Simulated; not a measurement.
# TiO2 (Rutile) (110): surface energy and levels

Aim: for TiO2 (Rutile), compute energy, relaxation and work function or band edges of the (110) face.

Computed with an electronic-structure code (DFT PBE, scalar-relativistic, plane waves, PAW, unless a step's input says otherwise).

1 further run of the same task is left out (set aside as unsound or not needed).

### Step 1. The structure to begin with

Symmetry: P4_2/mnm, No. 136, tetragonal system. The conventional cell has a = 4.643 Å, b = 4.643 Å, c = 2.964 Å, α = 90.00°, β = 90.00°, γ = 90.00°. Ti (site symmetry mmm) is surrounded by 6 O at 1.96 to 2.00 Å. Around O (site symmetry m2m) lie 3 Ti at 1.96 to 2.00 Å.

As a file:

```
CELL_PARAMETERS angstrom
4.64328 0.00000 0.00000
0.00000 4.64328 0.00000
0.00000 0.00000 2.96388
ATOMIC_POSITIONS crystal
Ti 0.00000 0.00000 0.00000
Ti 0.50000 0.50000 0.50000
O 0.30513 0.30513 0.00000
O 0.19487 0.80513 0.50000
O 0.69487 0.69487 0.00000
O 0.80513 0.19487 0.50000
```

This cell was relaxed beforehand with the same method: volume 10.65 Å³/atom, gap on the mesh 1.86 eV.

### Step 2. The bulk's band edges

Contents of input.yaml:

```yaml
crystal:
  lattice:
    - [4.6432750074, 0.0, 0.0]
    - [0.0, 4.6432750074, 0.0]
    - [0.0, 0.0, 2.9638820276]
  atoms:
    - { symbol: Ti, position: [0.0, 0.0, 0.0] }
    - { symbol: Ti, position: [0.5, 0.5, 0.5] }
    - { symbol: O, position: [0.3051282519, 0.3051282519, 0.0] }
    - { symbol: O, position: [0.1948717481, 0.8051282519, 0.5] }
    - { symbol: O, position: [0.6948717481, 0.6948717481, 0.0] }
    - { symbol: O, position: [0.8051282519, 0.1948717481, 0.5] }
basis:
  ecutwfc: 420
kpoints:
  mp_grid: { grid: [6, 6, 10] }
  band_path: { path: [VBM, CBM], npoints: 2 }
hamiltonian:
  xc: pbe
scf:
  occupations: { method: gaussian, width: 0.02 }
output:
  forces: true
  stress: true
  eigenvalues: true
```

On the command line:

```console
$ dft run input.yaml --threads 4 --pin off --max-ram 10240MiB --backend cpu --events-out ev --progress --plain --runs-dir out
```

The program printed, cut to the lines that bear on the results:

```text
[...]
SCF converged after 6 iterations
Free energy (F): -7277.305224 eV
[...]
E sigma→0 (E₀):  -7277.305224 eV
Fermi energy:    9.691196 eV
[...]
--- Forces (eV/Å), atoms counted from 1 ---
  atom   1  Ti     0.00000000    -0.00000000    -0.00000000
  atom   2  Ti    -0.00000000    -0.00000000    -0.00000000
  atom   3  O      0.00005291     0.00005291    -0.00000000
  atom   4  O     -0.00005291     0.00005291     0.00000000
  atom   5  O     -0.00005291    -0.00005291     0.00000000
  atom   6  O      0.00005291    -0.00005291    -0.00000000
[...]
--- Stress (GPa, compression-positive) ---
        0.016530       0.000000       0.000000
        0.000000       0.016530       0.000000
        0.000000       0.000000       0.001769
  P = ⅓ Tr σ = 0.0116 GPa (0.116 kbar)
--- Band table (eV; the first three rows and the last of 60) ---
[...]
```

It took 2.1 s on 4 threads of Intel Xeon 6975P-C (Granite Rapids), shared host; peak memory 0.47 GiB.

It gives the reference energy and the valence top over the mean potential, needed to line up the bands later. Its energy with the smearing taken to zero: -1212.8842 eV/atom.

### Step 3. Cutting the (110) slab

Planes are indexed in the bulk's conventional cell (P4_2/mnm (No. 136)), a = 4.643 Å, b = 4.643 Å, c = 2.964 Å, α = 90.00°, β = 90.00°, γ = 90.00°.

The slab is a (110) slab, 15.7 Å thick as cut, with 15 Å of vacuum; its outer planes are O (top) and O (bottom).

The slab as cut. Layers, bottom to top:

| plane | atoms per cell | height over the lowest (Å) |
| --- | --- | --- |
| 1 | O | 0.00 |
| 2 | Ti2O2 | 1.28 |
| 3 | O | 2.56 |
| 4 | O | 3.28 |
| 5 | Ti2O2 | 4.56 |
| 6 | O | 5.84 |
| 7 | O | 6.57 |
| 8 | Ti2O2 | 7.85 |
| 9 | O | 9.13 |
| 10 | O | 9.85 |
| 11 | Ti2O2 | 11.13 |
| 12 | O | 12.41 |
| 13 | O | 13.13 |
| 14 | Ti2O2 | 14.41 |
| 15 | O | 15.69 |

### Step 4. Single point on the unrelaxed (110) slab

A dipole layer in the vacuum cancels the field that periodic copies would set up if the slab's two faces differ.

Contents of input.yaml:

```yaml
crystal:
  lattice:
    - [2.9638820276, 0.0, 0.0]
    - [0.0, 6.5665824893, 0.0]
    - [0.0, 0.0, 30.6924477955]
  atoms:
    - { symbol: O, position: [0.0, 0.0, 0.2443597868] }
    - { symbol: Ti, position: [0.0, 0.5, 0.2860521737] }
    - { symbol: Ti, position: [0.5, 0.0, 0.2860521737] }
    - { symbol: O, position: [0.5, 0.3051282519, 0.2860521737] }
    - { symbol: O, position: [0.5, 0.6948717481, 0.2860521737] }
    - { symbol: O, position: [0.0, 0.0, 0.3277445606] }
    - { symbol: O, position: [0.0, 0.5, 0.3513337] }
    - { symbol: Ti, position: [0.0, 0.0, 0.3930260869] }
    - { symbol: Ti, position: [0.5, 0.5, 0.3930260869] }
    - { symbol: O, position: [0.5, 0.8051282519, 0.3930260869] }
    - { symbol: O, position: [0.5, 0.1948717481, 0.3930260869] }
    - { symbol: O, position: [0.0, 0.5, 0.4347184738] }
    - { symbol: O, position: [0.0, 0.0, 0.4583076131] }
    - { symbol: Ti, position: [0.0, 0.5, 0.5] }
    - { symbol: Ti, position: [0.5, 0.0, 0.5] }
    - { symbol: O, position: [0.5, 0.3051282519, 0.5] }
    - { symbol: O, position: [0.5, 0.6948717481, 0.5] }
    - { symbol: O, position: [0.0, 0.0, 0.5416923869] }
    - { symbol: O, position: [0.0, 0.5, 0.5652815262] }
    - { symbol: Ti, position: [0.0, 0.0, 0.6069739131] }
    - { symbol: Ti, position: [0.5, 0.5, 0.6069739131] }
    - { symbol: O, position: [0.5, 0.8051282519, 0.6069739131] }
    - { symbol: O, position: [0.5, 0.1948717481, 0.6069739131] }
    - { symbol: O, position: [0.0, 0.5, 0.6486663] }
    - { symbol: O, position: [0.0, 0.0, 0.6722554394] }
    - { symbol: Ti, position: [0.0, 0.5, 0.7139478263] }
    - { symbol: Ti, position: [0.5, 0.0, 0.7139478263] }
    - { symbol: O, position: [0.5, 0.3051282519, 0.7139478263] }
    - { symbol: O, position: [0.5, 0.6948717481, 0.7139478263] }
    - { symbol: O, position: [0.0, 0.0, 0.7556402132] }
basis:
  ecutwfc: 420
kpoints:
  mp_grid: { grid: [9, 4, 1] }
hamiltonian:
  xc: pbe
scf:
  occupations: { method: gaussian, width: 0.05 }
output:
  forces: true
  stress: true
  eigenvalues: true
  write_density: true
  write_potential: true
  elf: true
  volumetric_format: npy
efield:
  axis: 3
  dipole_correction: true
```

On the command line:

```console
$ dft run input.yaml --threads 4 --pin off --max-ram 10240MiB --backend cpu --events-out ev --progress --plain --runs-dir out
```

The program printed:

```text
Warning: RAYON_NUM_THREADS=4 ignored (pool sized by the plan → 4); use --threads N
Engine: dft, x86_64-unknown-linux-gnu
Pseudopotentials: kind: paw
Pseudopotential: O, paw, valence charge 6, recommended cutoff 420 eV (normal), O.paw
Pseudopotential: Ti, paw, valence charge 12, recommended cutoff 420 eV (normal), Ti.paw
Functional definition: PBE
  parameter kappa = 0.804
  parameter beta = 0.06672455060314922
  exchange = pbe_x(kappa = kappa, mu = beta*pi^2/3)
  correlation = pbe_c(beta = beta)
Crystal: 30 atoms, lattice volume = 597.354 Å³
Basis set: ecut = 420 eV, 11563 PW (Γ), exchange–correlation on 40×90×432 points (8 copies of the dense FFT grid, shifted against one another)
Bands: 150, of which v1, the nominal top of the filled ones, is band 120 counted from 1 (119 counted from 0)
Symmetry: 4 space group operations
k-points: 15 of 36
Non-local potential: O, projectors of the file, l = 0: 2, l = 1: 2, l = 2: 1
Non-local potential: Ti, projectors of the file, l = 0: 3, l = 1: 2, l = 2: 3, l = 3: 1
PAW form: soft (Blöchl's): semilocal exchange-correlation on the pseudo side does not see the compensation charge
PAW one-centre angular grid: O, 110 points (default); XC on 64 Gauss nodes
PAW one-centre angular grid: Ti, 590 points (default); XC on 64 Gauss nodes
Initial density: superposition of atomic densities (neutral atoms: chi_scale 0, normalization atom), corrected by the library's trained network
Initial wavefunctions: pseudopotential atomic-orbital guess
Functional: x = pbe(κ = 0.804, μ = 0.2195149727645171), c = pbe(β = 0.06672455060314922)
SCF iter   1: F=—  HF=-36383.273137 eV  |F-HF|=—  |Δ(HF+E_count)|=         —  Δρ=4.25e-3  dr2=4.76e-1  ethr=1.77e-3  p=0.000 e·Å  D=1.68e-13 V/Å  ΔV_dip=-0.00 eV  dr2_dipole=1.97e-7  V_vac-E_F(+/−)=6.25/6.25 eV  ⟨swp⟩=6.3  Hψ=9290  notcnv=0  defer=12
efield: sawtooth ramp at fractional position 0.9500 (placed from the atoms, in the widest stretch of the axis that holds none; the zero of the levels goes with the place), width 0.1000; the density the first Hamiltonian is built on has a dipole p = 0.000 e·Å; the dipole correction subtracts the counter field D = 1.68e-13 V/Å, which shifts the + side's vacuum level by -0.00 eV against the − side's; the planar-averaged density in the ramp window peaks in size at 2.1e-5 e/Å³
preconditioner: auto → Resta (q_TF=auto, 2.344 Å⁻¹)  ε∞=5.4  [insulator: Δε(μ)=1.247 eV  Ē_g=9.114 eV  σ=0.050 eV  W_gap=1.00  n_scr=120 (ndim 8)  ℏωp=19.2 eV  f_vac=0.450  D(μ)=0.00/eV (n_scr^D=0)  ε∞_Penn≈5.4  vacuum switching on, ρ_ref=6.0e-3 e/Å³]
SCF iter   2: F=—  HF=-36383.226636 eV  |F-HF|=—  |Δ(HF+E_count)|=   4.65e-2  Δρ=3.59e-3  dr2=7.30e-2  ethr=1.98e-4  p=-0.000 e·Å  D=-3.10e-5 V/Å  ΔV_dip=0.00 eV  dr2_dipole=1.15e-7  V_vac-E_F(+/−)=6.40/6.40 eV  ⟨swp⟩=2.0  Hψ=3288  notcnv=0  defer=281
SCF iter   3: F=—  HF=-36383.221549 eV  |F-HF|=—  |Δ(HF+E_count)|=   5.09e-3  Δρ=1.97e-3  dr2=4.13e-2  ethr=3.04e-5  p=-0.000 e·Å  D=-1.17e-5 V/Å  ΔV_dip=0.00 eV  dr2_dipole=1.06e-8  V_vac-E_F(+/−)=6.44/6.43 eV  ⟨swp⟩=2.3  Hψ=2961  notcnv=0  defer=281
SCF iter   4: F=—  HF=-36383.217675 eV  |F-HF|=—  |Δ(HF+E_count)|=   3.87e-3  Δρ=6.60e-4  dr2=3.33e-3  ethr=1.72e-5  p=-0.000 e·Å  D=-3.11e-6 V/Å  ΔV_dip=0.00 eV  dr2_dipole=8.55e-10  V_vac-E_F(+/−)=6.45/6.45 eV  ⟨swp⟩=2.2  Hψ=2745  notcnv=0  defer=281
SCF iter   5: F=—  HF=-36383.217700 eV  |F-HF|=—  |Δ(HF+E_count)|=   2.55e-5  Δρ=4.22e-4  dr2=1.19e-3  ethr=1.39e-6  p=0.000 e·Å  D=1.55e-6 V/Å  ΔV_dip=-0.00 eV  dr2_dipole=1.14e-10  V_vac-E_F(+/−)=6.46/6.46 eV  ⟨swp⟩=2.1  Hψ=3470  notcnv=0  defer=279
SCF iter   6: F=—  HF=-36383.217646 eV  |F-HF|=—  |Δ(HF+E_count)|=   5.42e-5  Δρ=1.46e-4  dr2=1.08e-4  ethr=4.95e-7  p=0.000 e·Å  D=2.05e-6 V/Å  ΔV_dip=-0.00 eV  dr2_dipole=1.04e-10  V_vac-E_F(+/−)=6.47/6.47 eV  ⟨swp⟩=2.1  Hψ=3034  notcnv=0  defer=285
SCF iter   7: F=—  HF=-36383.217674 eV  |F-HF|=—  |Δ(HF+E_count)|=   2.83e-5  Δρ=8.96e-5  dr2=5.15e-5  ethr=4.52e-8  p=0.000 e·Å  D=1.08e-6 V/Å  ΔV_dip=-0.00 eV  dr2_dipole=7.38e-11  V_vac-E_F(+/−)=6.46/6.46 eV  ⟨swp⟩=2.5  Hψ=3669  notcnv=0  defer=287
SCF iter   8: F=—  HF=-36383.217237 eV  |F-HF|=—  |Δ(HF+E_count)|=   4.38e-4  Δρ=2.89e-5  dr2=4.08e-6  ethr=2.15e-8  p=0.000 e·Å  D=5.32e-8 V/Å  ΔV_dip=-0.00 eV  dr2_dipole=2.59e-11  V_vac-E_F(+/−)=6.46/6.46 eV  ⟨swp⟩=2.2  Hψ=3594  notcnv=0  defer=287
SCF iter   9: F=—  HF=-36383.217238 eV  |F-HF|=—  |Δ(HF+E_count)|=   1.89e-6  Δρ=1.42e-5  dr2=9.51e-7  ethr=1.70e-9  p=0.000 e·Å  D=4.13e-7 V/Å  ΔV_dip=-0.00 eV  dr2_dipole=1.67e-11  V_vac-E_F(+/−)=6.46/6.46 eV  ⟨swp⟩=2.9  Hψ=3530  notcnv=0  defer=287
SCF iter  10: F=—  HF=-36383.217239 eV  |F-HF|=—  |Δ(HF+E_count)|=   7.39e-7  Δρ=7.91e-6  dr2=3.83e-7  ethr=3.96e-10  p=-0.000 e·Å  D=-1.46e-7 V/Å  ΔV_dip=0.00 eV  dr2_dipole=5.72e-11  V_vac-E_F(+/−)=6.46/6.46 eV  ⟨swp⟩=2.0  Hψ=3043  notcnv=0  defer=287
SCF iter  11: F=-36383.217239 eV  HF=-36383.217239 eV  |F-HF|=4.37e-10  |Δ(HF+E_count)|=   1.03e-7  Δρ=2.72e-6  dr2=4.24e-8  ethr=4.17e-11  p=0.000 e·Å  D=4.59e-7 V/Å  ΔV_dip=-0.00 eV  dr2_dipole=5.13e-11  V_vac-E_F(+/−)=6.46/6.46 eV  ⟨swp⟩=16.0  Hψ=18570  notcnv=0
SCF 1 converged in 11 iterations: F = -36383.217239 eV  dr2 = 4.24e-8
WARN: The output density's exchange-correlation potential varies sharply where the density is thin. Do not read a vacuum level from v_tot or v_xc, or from such a field of the output density. On a cell that repeats whose density bears no net charge and no dipole along the vacuum's axis use v_es (v_loc + v_h of the components); under efield.dipole_correction with no amplitude use v_es + v_field, which holds any external_charges[].barrier, or the levels of the report's work_function block, which leave it out; under a non-zero efield.amplitude the vacuum is tilted and has no level; on a cell that repeats and bears such a dipole with no correction it is tilted too, and efield.dipole_correction with no amplitude gives each side of its ramp a level where efield: is served; in a cell that repeats whose density bears a net charge (total_charge, or a fill off its count) it is curved and has none; of a slab under crystal.periodic whose density bears no net charge use v_es, which has a level on each side, short of where the two are joined; of another it falls or rises all the way out and has none; of a slab beside external_charges read slab_vacuum_level instead, which it has where they leave it neutral. The grid or the basis barely resolves most such structure, and the values can differ between equally converged runs; as a rule a tighter scf.convergence.dr2_threshold does not remove it. Where the density itself ripples (under the LDA too) a higher basis.ecutwfc lessens it. The files hold the spikes' plane waves up to the density's cutoff. Files: v_tot_of_output_density and the like, and their columns of v_z.tsv (output.write_potential); v_xc_of_output_density and the like, and their columns of v_comp_z.tsv (output.write_potential_components). Measured: with its Gaussian average of σ = 0.25 Å subtracted twice, the exchange-correlation potential is over 0.1 eV at 193 of the grid points where the equally averaged density (valence and model cores) is under 1e-3 e/Å³, and 0.260 eV at the most among them, at an averaged density of 5.5e-8 e/Å³. The input density's (outcome.potential() and, of a run that writes arrays, v_tot and v_xc) is over 0.1 eV, so measured, at 26 points of its own thin density, 0.148 eV at the most. See output.write_potential in the manual, Limitations
SCF converged after 11 iterations
Free energy (F): -36383.217239 eV
Harris-Foulkes:  -36383.217239 eV  (|F-HF|=4.37e-10)
Internal energy: -36383.217239 eV  (E = F + TS)
E sigma→0 (E₀):  -36383.217239 eV
Fermi energy:    2.183134 eV
Dipole field:    D = -0.000005 V/Å  (p = -0.000017 e·Å, saw-weighted, corrected)
Work function:   Φ+ = 6.4597 eV   Φ− = 6.4596 eV
Levels:          The Fermi level and band energies are counted from a zero that moves with the ramp; work functions are not
--- Per-component energies (eV) ---
  E_band       = -3790.232040
  E_kinetic    = 6210.603564
  E_local      = -317759.553708  (includes V_loc(G=0)·N_el)
  E_nonlocal   = 984.407153
  E_hartree    = 156130.130958
  E_xc         = -2456.787991
  E_vxc        = -3110.644713  (∫ρ·V_xc dr)
  E_paw        = -13607.146696  (= ΣΔE_a)
  E_vpaw       = -2375.329018  (= ΣTr[D̂ρ^β])
  E_aug_tail   = 0.050866  (compensation charges beyond the density's cutoff)
  E_efield     = 0.000000  (sawtooth field / dipole correction)
  E_vefield    = 0.000000  (∫n·V_field dr)
  E_ewald      = 134115.078616
  E_smearing   = -0.000000  (= −TS)
  E_closure    = 0.000000  (closes the sum)
  Σ components = -36383.217239   (vs F -36383.217239, Δ=0.00e0)
--- Forces (eV/Å), atoms counted from 1 ---
  atom   1  O      0.00000000     0.00000000     2.06067751
  atom   2  Ti     0.00000000     0.00000000     2.89349056
  atom   3  Ti     0.00000000     0.00000000    -3.45569089
  atom   4  O      0.00000000     1.75002230    -0.82166384
  atom   5  O      0.00000000    -1.75002230    -0.82166384
  atom   6  O      0.00000000     0.00000000     1.67767654
  atom   7  O      0.00000000     0.00000000    -1.32715431
  atom   8  Ti     0.00000000     0.00000000    -0.82518547
  atom   9  Ti     0.00000000     0.00000000     0.59389804
  atom  10  O      0.00000000    -0.36454452     0.06053780
  atom  11  O      0.00000000     0.36454452     0.06053780
  atom  12  O      0.00000000     0.00000000    -0.31120985
  atom  13  O      0.00000000     0.00000000     0.14921203
  atom  14  Ti     0.00000000     0.00000000    -0.00000282
  atom  15  Ti     0.00000000     0.00000000    -0.00000209
  atom  16  O      0.00000000     0.12290566     0.00000040
  atom  17  O      0.00000000    -0.12290566     0.00000040
  atom  18  O      0.00000000     0.00000000    -0.14920803
  atom  19  O      0.00000000     0.00000000     0.31121379
  atom  20  Ti     0.00000000     0.00000000     0.82517731
  atom  21  Ti     0.00000000     0.00000000    -0.59390406
  atom  22  O      0.00000000    -0.36454582    -0.06053655
  atom  23  O      0.00000000     0.36454582    -0.06053655
  atom  24  O      0.00000000     0.00000000     1.32716046
  atom  25  O      0.00000000     0.00000000    -1.67766686
  atom  26  Ti     0.00000000     0.00000000    -2.89349910
  atom  27  Ti     0.00000000     0.00000000     3.45568712
  atom  28  O      0.00000000     1.75002355     0.82166749
  atom  29  O      0.00000000    -1.75002355     0.82166749
  atom  30  O      0.00000000     0.00000000    -2.06067031
  max |Σ_I F_I| component: 1.01e-5 eV/Å
--- Stress (GPa, compression-positive) ---
       -1.901243       0.000000       0.000000
        0.000000       0.565485       0.000000
        0.000000       0.000000      -1.988560
  P = ⅓ Tr σ = -1.1081 GPa (-11.081 kbar)
--- Band table (eV; the first three rows and the last of 15) ---
  k-point 0: bands = ["-56.2085", "-56.2085", "-55.7574", "-55.7573", "-55.6498", "-55.5280", "-55.4222", "-55.4222", "-54.5193", "-54.5192", "-32.4919", "-32.4919", "-32.4147", "-32.4147", "-32.2489", "-32.2489", "-32.0371", "-32.0212", "-31.9470", "-31.9460", "-31.9308", "-31.8810", "-31.8808", "-31.8492", "-31.7982", "-31.7418", "-31.7152", "-31.6782", "-31.6780", "-31.6162", "-31.5946", "-31.5803", "-31.5364", "-31.5361", "-30.8899", "-30.8899", "-30.7464", "-30.7464", "-30.5323", "-30.5323", "-16.7934", "-16.7178", "-16.5611", "-16.4032", "-16.2404", "-16.0828", "-15.9598", "-15.6942", "-15.3758", "-15.3450", "-15.3450", "-15.2904", "-15.1371", "-15.0838", "-15.0595", "-14.9709", "-14.9631", "-14.9439", "-13.3847", "-13.3842", "-4.3705", "-4.3463", "-4.2792", "-4.1131", "-4.1021", "-4.0426", "-3.8828", "-3.7232", "-3.3417", "-3.0661", "-2.8071", "-2.8071", "-2.6588", "-2.6460", "-2.6065", "-2.5862", "-2.4702", "-2.4609", "-2.3655", "-2.3606", "-2.3205", "-2.0694", "-1.8089", "-1.5971", "-1.3630", "-1.3215", "-1.3188", "-1.2545", "-1.1933", "-1.1159", "-1.0839", "-1.0476", "-1.0398", "-1.0125", "-0.9166", "-0.6403", "-0.6137", "-0.5127", "-0.3339", "-0.2791", "-0.2711", "-0.2698", "-0.1213", "-0.1197", "0.1070", "0.2316", "0.2862", "0.3368", "0.3974", "0.4665", "0.6233", "0.7393", "1.0620", "1.1966", "1.2628", "1.3715", "1.4504", "1.4680", "1.5134", "1.5176", "2.8095", "2.8673", "3.0758", "3.1945", "3.2308", "3.2388", "3.2788", "3.3424", "3.4529", "3.6593", "3.6684", "3.6685", "3.7467", "3.8456", "3.8936", "3.9943", "4.1432", "4.1841", "4.3808", "4.4489", "4.4597", "4.5609", "4.5884", "4.5884", "4.9046", "4.9067", "4.9092", "5.1520", "5.3534", "5.6121"]
[... 3 lines left out ...]
```

Wall time 30 s (4 threads of Intel Xeon 6975P-C (Granite Rapids), shared host); peak memory 2.4 GiB.

This gives gap on the mesh 1.26 eV; ionisation potential 7.09 eV; electron affinity 5.83 eV.

Density in a lattice plane of the grid's cell (edges 6.57 and 30.69 Å, at 0.000 of the third edge), which holds O and Ti.

Ten even steps from ' ' (0.00 e/Å³) to '@' (9.93 e/Å³):
```
            
            
            
            
**          
      **    
..    ##    
@@          
**    --    
      @@    
**    --    
@@          
..    ##    
      **    
**          
            
            
            
            
            
```
Columns run along the first of these edges and rows up along the second, over one cell in 6 and 20 even steps from the bottom left corner. Atoms in the plane (fractional): O at (0.00, 0.24), Ti at (0.50, 0.29), O at (0.00, 0.33), O at (0.50, 0.35), Ti at (0.00, 0.39), O at (0.50, 0.43), O at (0.00, 0.46), Ti at (0.50, 0.50), O at (0.00, 0.54), O at (0.50, 0.57), Ti at (0.00, 0.61), O at (0.50, 0.65), O at (0.00, 0.67), Ti at (0.50, 0.71), O at (0.00, 0.76).

ELF in the same plane.

Values, 12 rows by 6 columns:
```
0.00 0.00 0.00 0.00 0.00 0.00
0.02 0.01 0.00 0.00 0.00 0.01
0.38 0.43 0.02 0.14 0.02 0.43
0.39 0.45 0.26 0.80 0.26 0.45
0.50 0.03 0.18 0.79 0.18 0.03
0.12 0.04 0.03 0.00 0.03 0.04
0.50 0.03 0.18 0.79 0.18 0.03
0.39 0.45 0.26 0.80 0.26 0.45
0.38 0.43 0.02 0.14 0.02 0.43
0.02 0.01 0.00 0.00 0.00 0.01
0.00 0.00 0.00 0.00 0.00 0.00
0.00 0.00 0.00 0.00 0.00 0.00
```
Columns run along the first of these edges and rows up along the second, over one cell in 6 and 12 even steps from the bottom left corner. Atoms in the plane (fractional): O at (0.00, 0.24), Ti at (0.50, 0.29), O at (0.00, 0.33), O at (0.50, 0.35), Ti at (0.00, 0.39), O at (0.50, 0.43), O at (0.00, 0.46), Ti at (0.50, 0.50), O at (0.00, 0.54), O at (0.50, 0.57), Ti at (0.00, 0.61), O at (0.50, 0.65), O at (0.00, 0.67), Ti at (0.50, 0.71), O at (0.00, 0.76).

Both are smooth fields of the valence electrons: close to the nuclei they are not physical.

The highest ELF values outside the cores: 0.85 beside O, off the lines to its neighbours, 0.6 Å from O; 0.85 in the shell around O, 0.6 Å from O.

(Part 1 of 2 ends here.)
